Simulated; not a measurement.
# SiAu3: single points about a listed cell

A set of self-consistent runs on SiAu3 under moves of single atoms, further strains and shifts, distortions that keep the symmetry, other functionals, to map its energy surface near the listed cell.

Method: DFT PBEsol, scalar-relativistic, plane waves, PAW.

## 1. The system as given

Symmetry: Fm-3m, No. 225, cubic system. Conventional cell: a = 6.571 Å, b = 6.571 Å, c = 6.571 Å, α = 90.00°, β = 90.00°, γ = 90.00°. Si (site symmetry m-3m) has 8 Au at 2.85 Å as nearest neighbours. Au (site symmetry -43m) has 4 Si at 2.85 Å and 4 Au at 2.85 Å as nearest neighbours. Au (site symmetry m-3m) has 8 Au at 2.85 Å as nearest neighbours.

Structure file:

```cif
data_structure
_symmetry_space_group_name_H-M 'Fm-3m'
_symmetry_Int_Tables_number 225
_cell_length_a 6.5715
_cell_length_b 6.5715
_cell_length_c 6.5715
_cell_angle_alpha 90.000
_cell_angle_beta 90.000
_cell_angle_gamma 90.000
_cell_volume 283.78
loop_
_atom_site_label
_atom_site_type_symbol
_atom_site_symmetry_multiplicity
_atom_site_Wyckoff_symbol
_atom_site_fract_x
_atom_site_fract_y
_atom_site_fract_z
_atom_site_occupancy
Si1 Si 4 a 0.00000 0.00000 0.00000 1
Au1 Au 8 c 0.25000 0.75000 0.75000 1
Au2 Au 4 b 0.50000 0.00000 0.00000 1
```

The structure comes from the Materials Project (structure only).

## 2. Another functional, on a distorted cell: LDA

What differs from the listed cell: strain xx, yy, zz, yz, xz, xy = -3.8, -3.8, -3.8, +0.0, +0.0, +0.0 %.

Input file input.yaml:

```yaml
crystal:
  lattice:
    - [0.0, 3.1618618282, 3.1618618282]
    - [3.1618618282, 0.0, 3.1618618282]
    - [3.1618618282, 3.1618618282, 0.0]
  atoms:
    - { symbol: Si, position: [0.0, 0.0, 0.0] }
    - { symbol: Au, position: [0.25, 0.25, 0.25] }
    - { symbol: Au, position: [0.75, 0.75, 0.75] }
    - { symbol: Au, position: [0.5, 0.5, 0.5] }
basis:
  ecutwfc: 420
kpoints:
  mp_grid: { grid: [12, 12, 12] }
hamiltonian:
  xc: lda
scf:
  occupations: { method: gaussian, width: 0.1 }
output:
  forces: true
  stress: true
  eigenvalues: true
  populations: true
```

Command:

```console
dft run input.yaml --threads 1 --pin off --max-ram 1331MiB --backend cpu --events-out ev --progress --plain --runs-dir out
```

The program printed (excerpt; [...] marks lines left out):

```text
Warning: RAYON_NUM_THREADS=1 ignored (pool sized by the plan → 1); use --threads N
[...]
Pseudopotentials: kind: paw
Pseudopotential: Si, paw, valence charge 4, recommended cutoff 420 eV (normal), Si.paw
Pseudopotential: Au, paw, valence charge 19, recommended cutoff 420 eV (normal), Au.paw
Functional definition: SPW92
[...]
Crystal: 4 atoms, lattice volume = 63.221 Å³
Basis set: ecut = 420 eV, 1243 PW (Γ)
Bands: 37, of which v1, the nominal top of the filled ones, is band 31 counted from 1 (30 counted from 0)
Symmetry: 48 space group operations
Space group: Fm-3m (ITA 225), of the structure as read, at distance tolerance 4.0e-5 Å
k-points: 72 of 1728
[...]
SCF iter   1: F=—  HF=-39202.976937 eV  |F-HF|=—  |Δ(HF+E_count)|=         —  Δρ=6.71e-3  dr2=1.24e-2  ethr=1.77e-3  ⟨swp⟩=5.9  Hψ=9776  notcnv=0
[...]
SCF iter   6: F=-39202.975501 eV  HF=-39202.975501 eV  |F-HF|=1.65e-8  |Δ(HF+E_count)|=   3.06e-8  Δρ=5.51e-6  dr2=2.11e-8  ethr=1.64e-10  ⟨swp⟩=7.5  Hψ=10517  notcnv=0
[...]
SCF converged after 6 iterations
Free energy (F): -39202.975501 eV
[...]
E sigma→0 (E₀):  -39202.974333 eV
Entropy (-TS):   -0.002337 eV (-0.584 meV/atom)
Fermi energy:    19.445530 eV
[...]
--- Forces (eV/Å), atoms counted from 1 ---
  atom   1  Si    -0.00000000    -0.00000000    -0.00000000
  atom   2  Au     0.00000000    -0.00000000     0.00000000
  atom   3  Au     0.00000000    -0.00000000    -0.00000000
  atom   4  Au     0.00000000    -0.00000000    -0.00000000
[...]
--- Stress (GPa, compression-positive) ---
        6.331265       0.000000       0.000000
        0.000000       6.331265      -0.000000
       -0.000000      -0.000000       6.331265
  P = ⅓ Tr σ = 6.3313 GPa (63.313 kbar)
--- Band table (eV; the first three rows and the last of 72) ---
[...]
--- Löwdin populations: 4 sites ---
  site symbol       q [e]
     0     Si      4.6749
     1     Au     18.5885
     2     Au     18.5885
     3     Au     18.6315
  spilling = 0.008470 (of n_electrons = 61.000000)
```

Run time: 9.1 s. Hardware: 1 thread of an x86-64 CPU, shared host; peak memory 0.45 GiB.

Per atom:

```
atom  Löwdin electrons
 Si1              4.67
 Au2             18.59
 Au3             18.59
 Au4             18.63
```

The Löwdin counts miss 0.52 of the 61 electrons, which the atomic orbitals do not span, so they are no charges.

## 3. A distortion that keeps the symmetry

Against the listed cell: strain xx, yy, zz, yz, xz, xy = +1.8, +1.8, +1.8, +0.0, +0.0, +0.0 %.

input.yaml, as its differences from that of step 2:

```diff
@@ -2,5 +2,5 @@
   lattice:
-    - [0.0, 3.1618618282, 3.1618618282]
-    - [3.1618618282, 0.0, 3.1618618282]
-    - [3.1618618282, 3.1618618282, 0.0]
+    - [0.0, 3.3458629322, 3.3458629322]
+    - [3.3458629322, 0.0, 3.3458629322]
+    - [3.3458629322, 3.3458629322, 0.0]
   atoms:
@@ -15,3 +15,3 @@
 hamiltonian:
-  xc: lda
+  xc: pbesol
 scf:
@@ -22,2 +22 @@
   eigenvalues: true
-  populations: true
```

Command:

```console
dft run input.yaml --threads 1 --pin off --max-ram 1331MiB --backend cpu --events-out ev --progress --plain --runs-dir out
```

The program printed (excerpt; [...] marks lines left out):

```text
Warning: RAYON_NUM_THREADS=1 ignored (pool sized by the plan → 1); use --threads N
[...]
[... 3 set-up lines as earlier in the session ...]
Functional definition: PBEsol
[...]
Crystal: 4 atoms, lattice volume = 74.913 Å³
Basis set: ecut = 420 eV, 1459 PW (Γ), exchange–correlation on 64×64×64 points (8 copies of the dense FFT grid, shifted against one another)
Bands: 37, of which v1, the nominal top of the filled ones, is band 31 counted from 1 (30 counted from 0)
[... 1 set-up line as earlier in the session ...]
Space group: Fm-3m (ITA 225), of the structure as read, at distance tolerance 4.2e-5 Å
k-points: 72 of 1728
[...]
SCF iter   1: F=—  HF=-39641.971518 eV  |F-HF|=—  |Δ(HF+E_count)|=         —  Δρ=3.98e-3  dr2=9.46e-3  ethr=1.77e-3  ⟨swp⟩=5.7  Hψ=9538  notcnv=0
[...]
SCF iter   6: F=-39641.971903 eV  HF=-39641.971903 eV  |F-HF|=1.40e-9  |Δ(HF+E_count)|=   1.57e-7  Δρ=8.18e-6  dr2=3.27e-8  ethr=1.64e-10  ⟨swp⟩=6.9  Hψ=12737  notcnv=0
[...]
SCF converged after 6 iterations
Free energy (F): -39641.971903 eV
[...]
E sigma→0 (E₀):  -39641.970749 eV
Entropy (-TS):   -0.002309 eV (-0.577 meV/atom)
Fermi energy:    15.626697 eV
[...]
--- Forces (eV/Å), atoms counted from 1 ---
  atom   1  Si    -0.00000000     0.00000000    -0.00000000
  atom   2  Au    -0.00000000     0.00000000     0.00000000
  atom   3  Au     0.00000000     0.00000000     0.00000000
  atom   4  Au     0.00000000    -0.00000000     0.00000000
[...]
--- Stress (GPa, compression-positive) ---
      -12.342234      -0.000000       0.000000
        0.000000     -12.342234       0.000000
        0.000000      -0.000000     -12.342234
  P = ⅓ Tr σ = -12.3422 GPa (-123.422 kbar)
--- Band table (eV; the first three rows and the last of 72) ---
[...]
```

It took 8 s on 1 thread of an x86-64 CPU, shared host; peak memory 0.51 GiB.

## 4. One atom moved

What differs from the listed cell: atom 2 (Au) moved by 0.04 Å.

Input file input.yaml:

```yaml
crystal:
  lattice:
    - [0.0, 3.285734, 3.285734]
    - [3.285734, 0.0, 3.285734]
    - [3.285734, 3.285734, 0.0]
  atoms:
    - { symbol: Si, position: [0.0, 0.0, 0.0] }
    - { symbol: Au, position: [0.2408970111, 0.2542273659, 0.2585582095] }
    - { symbol: Au, position: [0.75, 0.75, 0.75] }
    - { symbol: Au, position: [0.5, 0.5, 0.5] }
basis:
  ecutwfc: 420
kpoints:
  mp_grid: { grid: [10, 10, 10] }
hamiltonian:
  xc: pbesol
scf:
  occupations: { method: gaussian, width: 0.1 }
output:
  forces: true
  stress: true
  eigenvalues: true
```

Command:

```console
dft run input.yaml --threads 1 --pin off --max-ram 1331MiB --backend cpu --events-out ev --progress --plain --runs-dir out
```

The program printed (excerpt; [...] marks lines left out):

```text
Warning: RAYON_NUM_THREADS=1 ignored (pool sized by the plan → 1); use --threads N
[...]
[... 4 set-up lines as earlier in the session ...]
[...]
Crystal: 4 atoms, lattice volume = 70.946 Å³
Basis set: ecut = 420 eV, 1411 PW (Γ), exchange–correlation on 64×64×64 points (8 copies of the dense FFT grid, shifted against one another)
Bands: 37, of which v1, the nominal top of the filled ones, is band 31 counted from 1 (30 counted from 0)
Symmetry: 1 space group operations
Space group: P1 (ITA 1), of the structure as read, at distance tolerance 4.1e-5 Å
k-points: 504 of 1000 (time reversal used)
[...]
SCF iter   1: F=—  HF=-39642.196914 eV  |F-HF|=—  |Δ(HF+E_count)|=         —  Δρ=4.01e-3  dr2=8.11e-3  ethr=1.77e-3  ⟨swp⟩=5.8  Hψ=67032  notcnv=0  defer=12
[...]
SCF iter   6: F=-39642.197647 eV  HF=-39642.197647 eV  |F-HF|=1.17e-9  |Δ(HF+E_count)|=   1.58e-7  Δρ=7.75e-6  dr2=2.75e-8  ethr=1.64e-10  ⟨swp⟩=6.6  Hψ=87367  notcnv=0
[...]
SCF converged after 6 iterations
Free energy (F): -39642.197647 eV
[...]
E sigma→0 (E₀):  -39642.194992 eV
Entropy (-TS):   -0.005310 eV (-1.328 meV/atom)
Fermi energy:    16.863724 eV
[...]
--- Forces (eV/Å), atoms counted from 1 ---
  atom   1  Si    -0.00295078     0.00210502     0.00124281
  atom   2  Au    -0.14165004     0.01227002     0.05487234
  atom   3  Au     0.03243274    -0.00117742    -0.01217733
  atom   4  Au     0.11217086    -0.01319819    -0.04393888
[...]
--- Stress (GPa, compression-positive) ---
       -7.255883      -0.175219      -0.041609
       -0.175219      -7.254697       0.452998
       -0.041609       0.452998      -7.254924
  P = ⅓ Tr σ = -7.2552 GPa (-72.552 kbar)
--- Band table (eV; the first three rows and the last of 504) ---
[...]
```

Run time: 78 s. Hardware: 1 thread of an x86-64 CPU, shared host; peak memory 1.1 GiB.

Sizes of the forces (eV/Å): Si1 0.00, Au2 0.15, Au3 0.03, Au4 0.12.

## 5. Functional and cell changed: r2SCAN

What differs from the listed cell: strain xx, yy, zz, yz, xz, xy = -1.3, -1.3, -1.3, +0.0, +0.0, +0.0 %.

Input file input.yaml:

```yaml
crystal:
  lattice:
    - [0.0, 3.2417380217, 3.2417380217]
    - [3.2417380217, 0.0, 3.2417380217]
    - [3.2417380217, 3.2417380217, 0.0]
  atoms:
    - { symbol: Si, position: [0.0, 0.0, 0.0] }
    - { symbol: Au, position: [0.25, 0.25, 0.25] }
    - { symbol: Au, position: [0.75, 0.75, 0.75] }
    - { symbol: Au, position: [0.5, 0.5, 0.5] }
basis:
  ecutwfc: 500
kpoints:
  mp_grid: { grid: [12, 12, 12] }
hamiltonian:
  xc: r2scan
scf:
  occupations: { method: gaussian, width: 0.1 }
output:
  forces: true
  stress: true
  eigenvalues: true
  populations: true
```

Command:

```console
dft run input.yaml --threads 1 --pin off --max-ram 1331MiB --backend cpu --events-out ev --progress --plain --runs-dir out
```

The program printed (excerpt; [...] marks lines left out):

```text
Warning: RAYON_NUM_THREADS=1 ignored (pool sized by the plan → 1); use --threads N
[...]
[... 1 set-up line as earlier in the session ...]
Pseudopotential: Si, paw, valence charge 4, recommended cutoff 500 eV (meta_gga), Si.paw
Pseudopotential: Au, paw, valence charge 19, recommended cutoff 500 eV (meta_gga), Au.paw
Functional definition: r2SCAN
[...]
Crystal: 4 atoms, lattice volume = 68.134 Å³
Basis set: ecut = 500 eV, 1759 PW (Γ), exchange–correlation on 144×144×144 points (64 copies of the dense FFT grid, shifted against one another)
Bands: 37, of which v1, the nominal top of the filled ones, is band 31 counted from 1 (30 counted from 0)
[... 1 set-up line as earlier in the session ...]
Space group: Fm-3m (ITA 225), of the structure as read, at distance tolerance 4.1e-5 Å
k-points: 72 of 1728
[...]
SCF converged after 7 iterations
Free energy (F): -40128.623290 eV
[...]
E sigma→0 (E₀):  -40128.622200 eV
Entropy (-TS):   -0.002180 eV (-0.545 meV/atom)
Fermi energy:    17.846351 eV
[...]
--- Forces (eV/Å), atoms counted from 1 ---
  atom   1  Si    -0.00000000     0.00000000     0.00000000
  atom   2  Au    -0.00000000    -0.00000000     0.00000000
  atom   3  Au    -0.00000000    -0.00000000     0.00000000
  atom   4  Au     0.00000000    -0.00000000    -0.00000000
[...]
--- Stress (GPa, compression-positive) ---
        1.688623       0.000000      -0.000000
        0.000000       1.688623       0.000000
       -0.000000      -0.000000       1.688623
  P = ⅓ Tr σ = 1.6886 GPa (16.886 kbar)
--- Band table (eV; the first three rows and the last of 72) ---
[...]
--- Löwdin populations: 4 sites ---
  site symbol       q [e]
     0     Si      4.6736
     1     Au     18.6126
     2     Au     18.6126
     3     Au     18.6523
  spilling = 0.007358 (of n_electrons = 61.000000)
```

Wall time 18 s (1 thread of an x86-64 CPU, shared host); peak memory 0.73 GiB.

Site by site:

```
atom  Löwdin electrons
 Si1              4.67
 Au2             18.61
 Au3             18.61
 Au4             18.65
```

The Löwdin counts miss 0.45 of the 61 electrons, which the atomic orbitals do not span, so they are no charges.

## 6. A change within the space group

Against the listed cell: strain xx, yy, zz, yz, xz, xy = +3.2, +3.2, +3.2, +0.0, +0.0, +0.0 %.

Input file input.yaml:

```yaml
crystal:
  lattice:
    - [0.0, 3.3893660504, 3.3893660504]
    - [3.3893660504, 0.0, 3.3893660504]
    - [3.3893660504, 3.3893660504, 0.0]
  atoms:
    - { symbol: Si, position: [0.0, 0.0, 0.0] }
    - { symbol: Au, position: [0.25, 0.25, 0.25] }
    - { symbol: Au, position: [0.75, 0.75, 0.75] }
    - { symbol: Au, position: [0.5, 0.5, 0.5] }
basis:
  ecutwfc: 420
kpoints:
  mp_grid: { grid: [12, 12, 12] }
hamiltonian:
  xc: pbesol
scf:
  occupations: { method: gaussian, width: 0.1 }
output:
  forces: true
  stress: true
  eigenvalues: true
```

Command:

```console
dft run input.yaml --threads 1 --pin off --max-ram 1331MiB --backend cpu --events-out ev --progress --plain --runs-dir out
```

The program printed (excerpt; [...] marks lines left out):

```text
Warning: RAYON_NUM_THREADS=1 ignored (pool sized by the plan → 1); use --threads N
[...]
[... 4 set-up lines as earlier in the session ...]
[...]
Crystal: 4 atoms, lattice volume = 77.873 Å³
Basis set: ecut = 420 eV, 1471 PW (Γ), exchange–correlation on 72×72×72 points (8 copies of the dense FFT grid, shifted against one another)
Bands: 37, of which v1, the nominal top of the filled ones, is band 31 counted from 1 (30 counted from 0)
[... 1 set-up line as earlier in the session ...]
Space group: Fm-3m (ITA 225), of the structure as read, at distance tolerance 4.3e-5 Å
k-points: 72 of 1728
[...]
SCF iter   1: F=—  HF=-39641.718589 eV  |F-HF|=—  |Δ(HF+E_count)|=         —  Δρ=4.07e-3  dr2=1.14e-2  ethr=1.77e-3  ⟨swp⟩=5.7  Hψ=9474  notcnv=0
[...]
SCF iter   6: F=-39641.718555 eV  HF=-39641.718555 eV  |F-HF|=9.56e-9  |Δ(HF+E_count)|=   1.47e-7  Δρ=9.22e-6  dr2=4.80e-8  ethr=1.64e-10  ⟨swp⟩=7.4  Hψ=12905  notcnv=0
[...]
SCF converged after 6 iterations
Free energy (F): -39641.718555 eV
[...]
E sigma→0 (E₀):  -39641.717271 eV
Entropy (-TS):   -0.002569 eV (-0.642 meV/atom)
Fermi energy:    14.805447 eV
[...]
--- Forces (eV/Å), atoms counted from 1 ---
  atom   1  Si    -0.00000000     0.00000000     0.00000000
  atom   2  Au    -0.00000000    -0.00000000     0.00000000
  atom   3  Au    -0.00000000     0.00000000     0.00000000
  atom   4  Au     0.00000000    -0.00000000     0.00000000
[...]
--- Stress (GPa, compression-positive) ---
      -14.942004       0.000000       0.000000
       -0.000000     -14.942004       0.000000
        0.000000      -0.000000     -14.942004
  P = ⅓ Tr σ = -14.9420 GPa (-149.420 kbar)
--- Band table (eV; the first three rows and the last of 72) ---
[...]
```

Wall time 6.6 s (1 thread of an x86-64 CPU, shared host); peak memory 0.53 GiB.

## 7. A change within the space group

Against the listed cell: strain xx, yy, zz, yz, xz, xy = +3.9, +3.9, +3.9, +0.0, +0.0, +0.0 %.

input.yaml, as its differences from that of step 6:

```diff
@@ -2,5 +2,5 @@
   lattice:
-    - [0.0, 3.3893660504, 3.3893660504]
-    - [3.3893660504, 0.0, 3.3893660504]
-    - [3.3893660504, 3.3893660504, 0.0]
+    - [0.0, 3.4147647742, 3.4147647742]
+    - [3.4147647742, 0.0, 3.4147647742]
+    - [3.4147647742, 3.4147647742, 0.0]
   atoms:
@@ -22 +22,2 @@
   eigenvalues: true
+  populations: true
```

Command:

```console
dft run input.yaml --threads 1 --pin off --max-ram 1331MiB --backend cpu --events-out ev --progress --plain --runs-dir out
```

The program printed (excerpt; [...] marks lines left out):

```text
Warning: RAYON_NUM_THREADS=1 ignored (pool sized by the plan → 1); use --threads N
[...]
[... 4 set-up lines as earlier in the session ...]
[...]
Crystal: 4 atoms, lattice volume = 79.637 Å³
Basis set: ecut = 420 eV, 1471 PW (Γ), exchange–correlation on 72×72×72 points (8 copies of the dense FFT grid, shifted against one another)
Bands: 37, of which v1, the nominal top of the filled ones, is band 31 counted from 1 (30 counted from 0)
[... 2 set-up lines as earlier in the session ...]
k-points: 72 of 1728
[...]
SCF iter   1: F=—  HF=-39641.547753 eV  |F-HF|=—  |Δ(HF+E_count)|=         —  Δρ=4.14e-3  dr2=1.27e-2  ethr=1.77e-3  ⟨swp⟩=5.7  Hψ=9462  notcnv=0
[...]
SCF converged after 6 iterations
Free energy (F): -39641.547337 eV
[...]
E sigma→0 (E₀):  -39641.545888 eV
Entropy (-TS):   -0.002897 eV (-0.724 meV/atom)
Fermi energy:    14.341271 eV
[...]
--- Forces (eV/Å), atoms counted from 1 ---
  atom   1  Si    -0.00000000     0.00000000    -0.00000000
  atom   2  Au    -0.00000000     0.00000000    -0.00000000
  atom   3  Au     0.00000000    -0.00000000    -0.00000000
  atom   4  Au     0.00000000    -0.00000000    -0.00000000
[...]
--- Stress (GPa, compression-positive) ---
      -16.120623       0.000000      -0.000000
        0.000000     -16.120623      -0.000000
        0.000000       0.000000     -16.120623
  P = ⅓ Tr σ = -16.1206 GPa (-161.206 kbar)
--- Band table (eV; the first three rows and the last of 72) ---
[...]
--- Löwdin populations: 4 sites ---
  site symbol       q [e]
     0     Si      4.5265
     1     Au     18.6819
     2     Au     18.6819
     3     Au     18.6998
  spilling = 0.006720 (of n_electrons = 61.000000)
```

Wall time 8.5 s (1 thread of an x86-64 CPU, shared host); peak memory 0.52 GiB.

Per atom:

```
atom  Löwdin electrons
 Si1              4.53
 Au2             18.68
 Au3             18.68
 Au4             18.70
```

The Löwdin counts miss 0.41 of the 61 electrons, which the atomic orbitals do not span, so they are no charges.

## 8. All points side by side

```
step                                          case  energy (meV/atom)  pressure (GPa)  largest force (eV/Å)  gap on the mesh (eV)
   2  another functional, on a distorted cell: LDA                n/a             6.3                  0.00                  0.00
   3          a distortion that keeps the symmetry               +0.0           -12.3                  0.00                  0.00
   4                                one atom moved             -56.1*            -7.3                  0.15                  0.00
   5           functional and cell changed: r2SCAN                n/a             1.7                  0.00                  0.00
   6               a change within the space group              +63.4           -14.9                  0.00                  0.00
   7               a change within the space group             +106.2           -16.1                  0.00                  0.00
```

Energies are counted from step 3, with the smearing taken to zero; a star marks another k mesh, which can shift energies by itself, so starred rows don't rank against the others. Other atoms or functionals have another zero of energy (n/a). A gap of 0.00 means none on the mesh at this level.

What this shows: Among the distorted cells of the listed formula and level the largest force, 0.15 eV/Å, acts on Au2 in step 4. The distorted cells of the listed formula and level show no gap on the mesh. Spin-orbit coupling is left out for Au.
